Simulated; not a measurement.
The system is CoNiO2.

```xyz
4
Lattice="3.0143 0.0000 0.0000 0.0000 3.0143 0.0000 0.0000 0.0000 4.2223" Properties=species:S:1:pos:R:3 pbc="T T T"
Ni    0.0000    0.0000    0.0000
Co    1.5072    1.5072    2.1111
O     0.0000    0.0000    2.1111
O     1.5072    1.5072    0.0000
```

The cell comes from a database or a generator and needn't be the stable form of this composition.

A run of the program on this cell left the log below. Logs are shortened: lines on timing, memory, paths and dates and some standing lists are left out, and cuts for length are marked.

```text
Warning: RAYON_NUM_THREADS=2 ignored (pool sized by the plan → 2); use --threads N
Engine: dft, x86_64-unknown-linux-gnu
Pseudopotentials: kind: paw
Pseudopotential: Ni, paw, valence charge 18, recommended cutoff 420 eV (normal), Ni.paw
Pseudopotential: Co, paw, valence charge 17, recommended cutoff 420 eV (normal), Co.paw
Pseudopotential: O, paw, valence charge 6, recommended cutoff 420 eV (normal), O.paw
Functional definition: PBEsol
  exchange = pbesol_x
  correlation = pbesol_c
Crystal: 4 atoms, lattice volume = 38.365 Å³
Basis set: ecut = 420 eV, 727 PW (Γ), exchange–correlation on 48×48×60 points (8 copies of the dense FFT grid, shifted against one another)
Bands: 29, of which v1, the nominal top of the filled ones, is band 24 counted from 1 (23 counted from 0)
Symmetry: 16 space group operations
Space group: P4/mmm (ITA 123), of the structure as read, at distance tolerance 3.4e-5 Å
k-points: 60 of 486
Non-local potential: Ni, projectors of the file, l = 0: 3, l = 1: 2, l = 2: 3, l = 3: 1
Non-local potential: Co, projectors of the file, l = 0: 3, l = 1: 2, l = 2: 3, l = 3: 1
Non-local potential: O, projectors of the file, l = 0: 2, l = 1: 2, l = 2: 1
PAW form: soft (Blöchl's): semilocal exchange-correlation on the pseudo side does not see the compensation charge
PAW frozen core: Ni, regenerated for the run's functional, and the local potential with it (the file was generated under x = pbe(κ = 0.804, μ = 0.2195149727645171), c = pbe(β = 0.06672455060314922))
PAW frozen core: Co, regenerated for the run's functional, and the local potential with it (the file was generated under x = pbe(κ = 0.804, μ = 0.2195149727645171), c = pbe(β = 0.06672455060314922))
PAW frozen core: O, regenerated for the run's functional, and the local potential with it (the file was generated under x = pbe(κ = 0.804, μ = 0.2195149727645171), c = pbe(β = 0.06672455060314922))
PAW one-centre angular grid: Ni, 590 points (default); XC on 64 Gauss nodes
PAW one-centre angular grid: Co, 590 points (default); XC on 64 Gauss nodes
PAW one-centre angular grid: O, 110 points (default); XC on 64 Gauss nodes
[... 12 lines left out ...]
SCF iter   9: F=-12015.913501 eV  HF=-12015.913501 eV  |F-HF|=2.60e-8  |Δ(HF+E_count)|=   1.33e-8  Δρ=1.19e-5  dr2=2.82e-8  ethr=2.13e-10  ⟨swp⟩=4.2  Hψ=6228  notcnv=0
SCF 1 converged in 9 iterations: F = -12015.913501 eV  dr2 = 2.82e-8
  greatest PAW one-centre occupation: 1.002 electrons in one spin orbital (limit 2), on the Co atom at site 1 (counted from 0), in its partial waves of l = 1
SCF converged after 9 iterations
Free energy (F): -12015.913501 eV
Harris-Foulkes:  -12015.913501 eV  (|F-HF|=2.60e-8)
Internal energy: -12015.862398 eV  (E = F + TS)
E sigma→0 (E₀):  -12015.887949 eV
Entropy (-TS):   -0.051103 eV (-12.776 meV/atom)
Fermi energy:    13.385613 eV
--- Per-component energies (eV) ---
  E_band       = -643.558129
  E_kinetic    = 1069.030805
  E_local      = -7525.070783  (includes V_loc(G=0)·N_el)
  E_nonlocal   = 1210.733765
  E_hartree    = 3094.735569
  E_xc         = -379.974535
  E_vxc        = -490.374200  (∫ρ·V_xc dr)
  E_paw        = -3391.073791  (= ΣΔE_a)
  E_vpaw       = -1097.362508  (= ΣTr[D̂ρ^β])
  E_aug_tail   = 0.005460  (compensation charges beyond the density's cutoff)
  E_ewald      = -6094.705173
  E_core_change = 0.456284  (= ΣΔE_core)
  E_smearing   = -0.051103  (= −TS)
  E_closure    = -0.000000  (closes the sum)
  Σ components = -12015.913501   (vs F -12015.913501, Δ=0.00e0)
--- Forces (eV/Å), atoms counted from 1 ---
  atom   1  Ni    -0.00000000     0.00000000     0.00000000
  atom   2  Co     0.00000000     0.00000000     0.00000000
  atom   3  O     -0.00000000    -0.00000000     0.00000000
  atom   4  O      0.00000000     0.00000000     0.00000000
  max |Σ_I F_I| component: 6.98e-29 eV/Å
--- Stress (GPa, compression-positive) ---
      -23.989346       0.000000       0.000000
        0.000000     -23.989346       0.000000
        0.000000       0.000000     -23.396193
  P = ⅓ Tr σ = -23.7916 GPa (-237.916 kbar)
--- Band table (eV; the first three rows and the last of 60) ---
  k-point 0: bands = ["-89.2008", "-80.8636", "-49.7859", "-49.7551", "-49.7551", "-44.3214", "-44.3161", "-44.3161", "-6.7543", "-5.4449", "6.6304", "9.0258", "9.0258", "10.2212", "10.2575", "10.2575", "10.8869", "11.8473", "11.8473", "11.9453", "12.0585", "12.0962", "12.6404", "13.0597", "13.0651", "13.0651", "14.6386", "19.6156", "23.4264"]
  k-point 1: bands = ["-89.2008", "-80.8636", "-49.7860", "-49.7552", "-49.7552", "-44.3215", "-44.3161", "-44.3161", "-6.6577", "-5.5157", "6.5881", "9.0475", "9.0475", "9.3320", "10.0398", "10.0398", "10.9503", "11.8762", "12.0769", "12.0805", "12.0805", "12.5184", "12.6210", "13.0942", "13.0942", "13.2018", "15.3379", "19.7128", "23.5409"]
  k-point 2: bands = ["-89.2008", "-80.8635", "-49.7860", "-49.7551", "-49.7551", "-44.3217", "-44.3161", "-44.3161", "-6.3987", "-5.7242", "6.6493", "8.0462", "9.1318", "9.1318", "9.6574", "9.6574", "11.1197", "11.6953", "12.1182", "12.4710", "12.4710", "12.5776", "12.8638", "13.1386", "13.1386", "13.3929", "16.9298", "19.5614", "24.3583"]
  k-point 59: bands = ["-89.1994", "-80.8611", "-49.7842", "-49.7665", "-49.7665", "-44.3348", "-44.3348", "-44.3185", "-5.4500", "-5.2987", "7.1365", "7.1368", "7.4108", "7.4672", "7.9207", "7.9546", "12.3519", "12.3598", "12.5971", "12.7129", "12.8472", "12.9169", "13.1883", "13.2718", "13.5157", "14.0556", "21.5711", "22.2099", "23.2233"]
```

Task: Write the input and the command behind it.

Result: Single point with PBEsol, no spin polarisation. The files as run (others can give the same):

input.yaml
```yaml
crystal:
  lattice:
    - [3.014333, 0.0, 0.0]
    - [0.0, 3.014333, 0.0]
    - [0.0, 0.0, 4.222285]
  atoms:
    - { symbol: Ni, position: [0.0, 0.0, 0.0] }
    - { symbol: Co, position: [0.5, 0.5, 0.5] }
    - { symbol: O, position: [0.0, 0.0, 0.5] }
    - { symbol: O, position: [0.5, 0.5, 0.0] }
hamiltonian:
  xc: pbesol
  pseudopotentials: { kind: paw }
kpoints:
  mp_grid: { grid: [9, 9, 6] }
scf:
  occupations: { method: fermi_dirac, width: 0.05 }
output:
  forces: true
  stress: true
  eigenvalues: true
```

Potentials or basis: built-in PAW.
Run with:
```bash
$ dft run input.yaml --threads 2 --pin off --max-ram 5632MiB --backend cpu --events-out ev --progress --plain --runs-dir out
```

Caveat: the pressure holds a Pulay correction of +0.7 GPa for the finite cutoff; an odd number of electrons without spin polarisation forces a metal; a magnetic or distorted state may lie lower; the run has no spin polarisation; semilocal functionals often make such compounds metallic where correlation or magnetic order opens a gap, which also shifts bond lengths; the PAW data sets come from PBE, with cores solved anew for the run's functional, which leaves a small shift of forces and pressure.

The PBEsol single point behind this (4 atoms in its input) took 1.1 s of wall time on 2 threads of Intel Xeon 6975P-C (Granite Rapids), with a peak memory of 0.44 GiB. The host was shared with other jobs. The program was a development build.
